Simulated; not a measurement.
# CH₇InO₂SSi: a spread of methods and bases

How do the results and run time of CH₇InO₂SSi respond when the settings are drawn wide?

Program: an electronic-structure code, Gaussian basis. Level of theory: the settings change from run to run. These are calculated values, not measurements.

## Step 1: The molecule

An earlier PBE0-D4 in a triple-zeta def2 set relaxation fixed the geometry. In takes a core potential in def2 sets; no spin-orbit term is included.

SMILES `C[O][In]([SH])[O][SiH3]`, 13 atoms, charge 0, spin multiplicity 1.

Atoms are counted from 1 here; the program's logs count them from 0.

Bond lengths: C1–O2 1.408 Å, C1–H7 1.095 Å, C1–H8 1.097 Å, C1–H9 1.097 Å, O2–In3 1.968 Å, In3–S4 2.347 Å, In3–O5 1.978 Å, S4–H10 1.345 Å, O5–Si6 1.627 Å, Si6–H11 1.492 Å, Si6–H12 1.488 Å, Si6–H13 1.492 Å. Angles: O2–C1–H7 107.9°, O2–C1–H8 112.8°, O2–C1–H9 112.7°, H7–C1–H8 107.6°, H7–C1–H9 107.7°, H8–C1–H9 107.9°, C1–O2–In3 121.4°, O2–In3–S4 125.7°, O2–In3–O5 116.4°, S4–In3–O5 117.9°, In3–S4–H10 91.4°, In3–O5–Si6 139.8°, O5–Si6–H11 111.6°, O5–Si6–H12 109.3°, O5–Si6–H13 111.6°, H11–Si6–H12 108.4°, H11–Si6–H13 107.4°, H12–Si6–H13 108.4°.

## Step 2: B97/def2-TZVPP

Set apart from the defaults: multiplicity 3, coordinates scaled by 1.05, relativity set to none, the search for lower states set to light.

File in.yaml:

```yaml
crystal:
  periodic: [false, false, false]
  atoms:
    - {symbol: C, position_ang: [-0.280038, -0.903103, 2.076838]}
    - {symbol: O, position_ang: [0.937988, -0.073782, 1.951250]}
    - {symbol: In, position_ang: [1.426357, 0.858369, 0.172785]}
    - {symbol: S, position_ang: [3.404341, 2.277221, -0.210441]}
    - {symbol: O, position_ang: [0.123775, 0.554339, -1.416342]}
    - {symbol: Si, position_ang: [-1.341224, -0.251749, -1.765407]}
    - {symbol: H, position_ang: [-0.308469, -1.329173, 3.143794]}
    - {symbol: H, position_ang: [-0.292344, -1.793072, 1.345071]}
    - {symbol: H, position_ang: [-1.247770, -0.299093, 1.915288]}
    - {symbol: H, position_ang: [3.031874, 2.495177, -1.555302]}
    - {symbol: H, position_ang: [-2.504924, 0.238604, -0.837738]}
    - {symbol: H, position_ang: [-1.741784, 0.026919, -3.249131]}
    - {symbol: H, position_ang: [-1.207793, -1.800647, -1.570654]}
basis:
  gaussian: {orbitals: def2-TZVPP}
magnetization: {spin_polarized: true, initial_magnetization: 2}
hamiltonian: {xc: {name: B97}, pseudopotentials: {relativity: none}}
scf: {lower_state_search: light}
output: {forces: true}
```

Run with:

```bash
dft run in.yaml --threads 2 --pin off --events-out ev --progress --plain --max-ram 32768MiB --backend cuda --devices 0, --max-vram 18GiB
```

The log of the run (excerpt; [...] marks lines left out):

```text
Functional definition: B97
  name "B97"
  cite "Becke, J. Chem. Phys. 107, 8554 (1997) doi:10.1063/1.475007"
[...]
      + integral(e_c_pw_opposite_spin*poly(b97_u_opposite, cos0, cos1, cos2))
1947 factors; their error is unknown
[...]
mean field -29129.70640181 eV, -1070.4969654422 hartree, gradient 4.9e-7 eV, S^2 2.014787; 9 other end points of the search recorded, 0 dependent functions left out
[...]
reference -29129.70644429 eV, -1070.4969670035 hartree; 41, 39 occupied and 284, 286 virtual orbitals, 1947 factors
Total energy: -29129.70644429 eV, -1070.4969670035 hartree
Atom 0 at    -0.280038    -0.903103     2.076838 Å, force     0.344574    -0.171185     0.883377 eV/Å
Atom 1 at     0.937988    -0.073782     1.951250 Å, force    -2.524859    -2.131889     1.526453 eV/Å
Atom 2 at     1.426357     0.858369     0.172785 Å, force    -0.983341    -0.171471    -1.343400 eV/Å
Atom 3 at     3.404341     2.277221    -0.210441 Å, force     1.081056     1.251982    -1.619106 eV/Å
Atom 4 at     0.123775     0.554339    -1.416342 Å, force    -1.930966    -1.062306    -0.466481 eV/Å
Atom 5 at    -1.341224    -0.251749    -1.765407 Å, force     1.113169     0.644796     0.169326 eV/Å
Atom 6 at    -0.308469    -1.329173     3.143794 Å, force     0.062303     0.628637    -1.487474 eV/Å
Atom 7 at    -0.292344    -1.793072     1.345071 Å, force     0.166932     1.371736     0.735788 eV/Å
Atom 8 at    -1.247770    -0.299093     1.915288 Å, force     1.430657    -0.604404    -0.006713 eV/Å
Atom 9 at     3.031874     2.495177    -1.555302 Å, force     0.361833    -0.206106     1.299330 eV/Å
Atom 10 at    -2.504924     0.238604    -0.837738 Å, force     0.784695    -0.384081    -0.655653 eV/Å
Atom 11 at    -1.741784     0.026919    -3.249131 Å, force     0.237766    -0.242075     1.096018 eV/Å
Atom 12 at    -1.207793    -1.800647    -1.570654 Å, force    -0.143818     1.076366    -0.131464 eV/Å
Dipole moment:     0.126197    -0.062831     0.425633 e Å
```

It took 40 s on 1 × H100 (card shared with other runs) with 2 threads of AMD EPYC 7R13, shared host; peak host memory 1.1 GiB.

Largest force 3.640 eV/Å, dipole 2.15 D, ⟨S²⟩ 2.015.

## Step 3: SPW92/ANO-RCC-VTZP

Options: atoms shaken by 0.03 Å, the search for lower states set to full.

File in.yaml:

```yaml
crystal:
  periodic: [false, false, false]
  atoms:
    - {symbol: C, position_ang: [-0.269755, -0.853556, 1.969418]}
    - {symbol: O, position_ang: [0.918877, -0.066140, 1.852586]}
    - {symbol: In, position_ang: [1.366386, 0.764438, 0.161007]}
    - {symbol: S, position_ang: [3.248144, 2.145612, -0.278482]}
    - {symbol: O, position_ang: [0.108996, 0.452914, -1.323572]}
    - {symbol: Si, position_ang: [-1.250069, -0.237939, -1.658496]}
    - {symbol: H, position_ang: [-0.290285, -1.277982, 2.974840]}
    - {symbol: H, position_ang: [-0.302979, -1.712373, 1.258630]}
    - {symbol: H, position_ang: [-1.218753, -0.360499, 1.796971]}
    - {symbol: H, position_ang: [2.837186, 2.315069, -1.460399]}
    - {symbol: H, position_ang: [-2.394614, 0.218076, -0.816212]}
    - {symbol: H, position_ang: [-1.647829, -0.016296, -3.085759]}
    - {symbol: H, position_ang: [-1.149462, -1.711151, -1.526817]}
basis:
  gaussian: {orbitals: ANO-RCC-VTZP}
hamiltonian: {xc: {name: SPW92}}
scf: {lower_state_search: full}
output: {forces: true}
```

Launched as before.

The log of the run (excerpt; [...] marks lines left out):

```text
Functional definition: SPW92
  name "SPW92"
  cite "Dirac, Proc. Camb. Phil. Soc. 26, 376 (1930) doi:10.1017/S0305004100016108"
  cite "Slater, Phys. Rev. 81, 385 (1951) doi:10.1103/PhysRev.81.385"
  cite "Perdew & Wang, Phys. Rev. B 45, 13244 (1992) doi:10.1103/PhysRevB.45.13244"
[...]
2343 factors; their error is unknown
[...]
mean field -183771.78292640 eV, -6753.4884575568 hartree, gradient 1.0e-5 eV, S^2 0.000000; 2 other end points of the search recorded, 0 dependent functions left out
[...]
reference -183771.78301422 eV, -6753.4884607842 hartree; 54, 54 occupied and 270, 270 virtual orbitals, 2343 factors
Total energy: -183771.78301422 eV, -6753.4884607842 hartree
Relativity: scalar
Atom 0 at    -0.269755    -0.853556     1.969418 Å, force     0.949662    -0.610731    -0.547189 eV/Å
[...]
Atom 3 at     3.248144     2.145612    -0.278482 Å, force     0.530017    -0.739847     2.915152 eV/Å
Atom 4 at     0.108996     0.452914    -1.323572 Å, force     2.321827     1.313477     0.619232 eV/Å
Atom 5 at    -1.250069    -0.237939    -1.658496 Å, force    -2.319389    -1.235148    -0.893179 eV/Å
Atom 6 at    -0.290285    -1.277982     2.974840 Å, force     0.056581    -0.049132     0.340376 eV/Å
Atom 7 at    -0.302979    -1.712373     1.258630 Å, force     0.296986     0.110081     0.122697 eV/Å
Atom 8 at    -1.218753    -0.360499     1.796971 Å, force    -0.410406     0.880769    -0.024567 eV/Å
Atom 9 at     2.837186     2.315069    -1.460399 Å, force    -0.960266     0.419661    -2.852900 eV/Å
Atom 10 at    -2.394614     0.218076    -0.816212 Å, force    -0.061526     0.101905     0.191411 eV/Å
Atom 11 at    -1.647829    -0.016296    -3.085759 Å, force     0.061797     0.163752    -0.027892 eV/Å
Atom 12 at    -1.149462    -1.711151    -1.526817 Å, force     0.005710    -0.372102     0.169676 eV/Å
Dipole moment:     0.066869     0.032051     0.068924 e Å
```

Run time: 17 s. Hardware: 1 × H100 (card shared with other runs) with 2 threads of AMD EPYC 7R13, shared host; peak host memory 1.1 GiB.

Largest force 3.054 eV/Å, dipole 0.49 D.

## Step 4: B3LYP5/def2-TZVP

This run has coordinates scaled by 1.12, a grid of angular degree 47.

File in.yaml:

```yaml
crystal:
  periodic: [false, false, false]
  atoms:
    - {symbol: C, position_ang: [-0.298707, -0.963310, 2.215294]}
    - {symbol: O, position_ang: [1.000521, -0.078700, 2.081333]}
    - {symbol: In, position_ang: [1.521448, 0.915594, 0.184305]}
    - {symbol: S, position_ang: [3.631297, 2.429035, -0.224471]}
    - {symbol: O, position_ang: [0.132026, 0.591295, -1.510765]}
    - {symbol: Si, position_ang: [-1.430639, -0.268532, -1.883101]}
    - {symbol: H, position_ang: [-0.329034, -1.417784, 3.353381]}
    - {symbol: H, position_ang: [-0.311833, -1.912611, 1.434743]}
    - {symbol: H, position_ang: [-1.330954, -0.319033, 2.042973]}
    - {symbol: H, position_ang: [3.233999, 2.661522, -1.658989]}
    - {symbol: H, position_ang: [-2.671919, 0.254511, -0.893587]}
    - {symbol: H, position_ang: [-1.857903, 0.028713, -3.465740]}
    - {symbol: H, position_ang: [-1.288312, -1.920690, -1.675365]}
basis:
  gaussian: {orbitals: def2-TZVP, final_grid: {core_spheres: 20, valence_spheres: 16, degree: 47}}
hamiltonian: {xc: {name: B3LYP5}}
```

Run with:

```bash
dft run in.yaml --threads 2 --pin off --events-out ev --progress --plain --max-ram 32768MiB --backend cpu
```

The log of the run (excerpt; [...] marks lines left out):

```text
Functional definition: B3LYP5
  name "B3LYP5"
  cite "Stephens, Devlin, Chabalowski & Frisch, J. Phys. Chem. 98, 11623 (1994) doi:10.1021/j100096a001"
  cite "Becke, Phys. Rev. A 38, 3098 (1988) doi:10.1103/PhysRevA.38.3098"
  cite "Lee, Yang & Parr, Phys. Rev. B 37, 785 (1988) doi:10.1103/PhysRevB.37.785"
  cite "Vosko, Wilk & Nusair, Can. J. Phys. 58, 1200 (1980) doi:10.1139/p80-159"
[...]
1787 factors; their error is unknown
[...]
mean field -29128.78585981 eV, -1070.4631361477 hartree, gradient 8.5e-5 eV, S^2 0.000000; 0 other end points of the search recorded, 0 dependent functions left out
reference -29128.78623145 eV, -1070.4631498053 hartree; 40, 40 occupied and 219, 219 virtual orbitals, 1787 factors
Total energy: -29128.78623145 eV, -1070.4631498053 hartree
```

Run time: 10 s. Hardware: 2 threads of AMD EPYC 7R13, shared host; peak memory 0.7 GiB.

## Step 5: PBEsol/def2-SVPD

Options: density fitting with def2-universal-jkfit, D3(BJ) dispersion.

File in.yaml:

```yaml
crystal:
  periodic: [false, false, false]
  atoms:
    - {symbol: C, position_ang: [-0.266703, -0.860098, 1.977941]}
    - {symbol: O, position_ang: [0.893322, -0.070268, 1.858333]}
    - {symbol: In, position_ang: [1.358435, 0.817495, 0.164558]}
    - {symbol: S, position_ang: [3.242230, 2.168782, -0.200420]}
    - {symbol: O, position_ang: [0.117881, 0.527942, -1.348897]}
    - {symbol: Si, position_ang: [-1.277356, -0.239761, -1.681340]}
    - {symbol: H, position_ang: [-0.293780, -1.265879, 2.994090]}
    - {symbol: H, position_ang: [-0.278423, -1.707688, 1.281020]}
    - {symbol: H, position_ang: [-1.188352, -0.284851, 1.824083]}
    - {symbol: H, position_ang: [2.887499, 2.376359, -1.481240]}
    - {symbol: H, position_ang: [-2.385642, 0.227242, -0.797845]}
    - {symbol: H, position_ang: [-1.658842, 0.025637, -3.094410]}
    - {symbol: H, position_ang: [-1.150279, -1.714902, -1.495861]}
basis:
  gaussian: {orbitals: def2-SVPD, fitting: {mean_field: def2-universal-jkfit}}
hamiltonian: {xc: {name: PBEsol}, dispersion: d3bj}
```

The command is unchanged.

The log of the run:

```text
Functional definition: PBEsol
  name "PBEsol"
  cite "Perdew et al., Phys. Rev. Lett. 100, 136406 (2008) doi:10.1103/PhysRevLett.100.136406"
  cite "Perdew, Burke & Ernzerhof, Phys. Rev. Lett. 77, 3865 (1996) doi:10.1103/PhysRevLett.77.3865"
  parent pbesol
  exchange = pbesol_x
  correlation = pbesol_c
829 factors; integrals over basis functions are off by at most 3.4e-1 eV
mean field evaluation 1: about -29036.9080 eV, gradient 9.0e1 eV
mean field evaluation 2: about -28873.3182 eV, gradient 2.5e2 eV
mean field evaluation 4: about -29051.0330 eV, gradient 3.1e1 eV
mean field evaluation 8: about -29053.3997 eV, gradient 5.4e-1 eV
mean field evaluation 16: about -29053.3990 eV, gradient 2.8e-4 eV
mean field -29053.39898128 eV, -1067.6927194608 hartree, gradient 5.2e-5 eV, S^2 0.000000; 0 other end points of the search recorded, 0 dependent functions left out
reference -29053.39905036 eV, -1067.6927219996 hartree; 40, 40 occupied and 165, 165 virtual orbitals, 829 factors
Total energy: -29053.54818975 eV, -1067.6982027712 hartree
```

Wall time 4.1 s (2 threads of AMD EPYC 7R13, shared host).

[end of part 1 of 2]
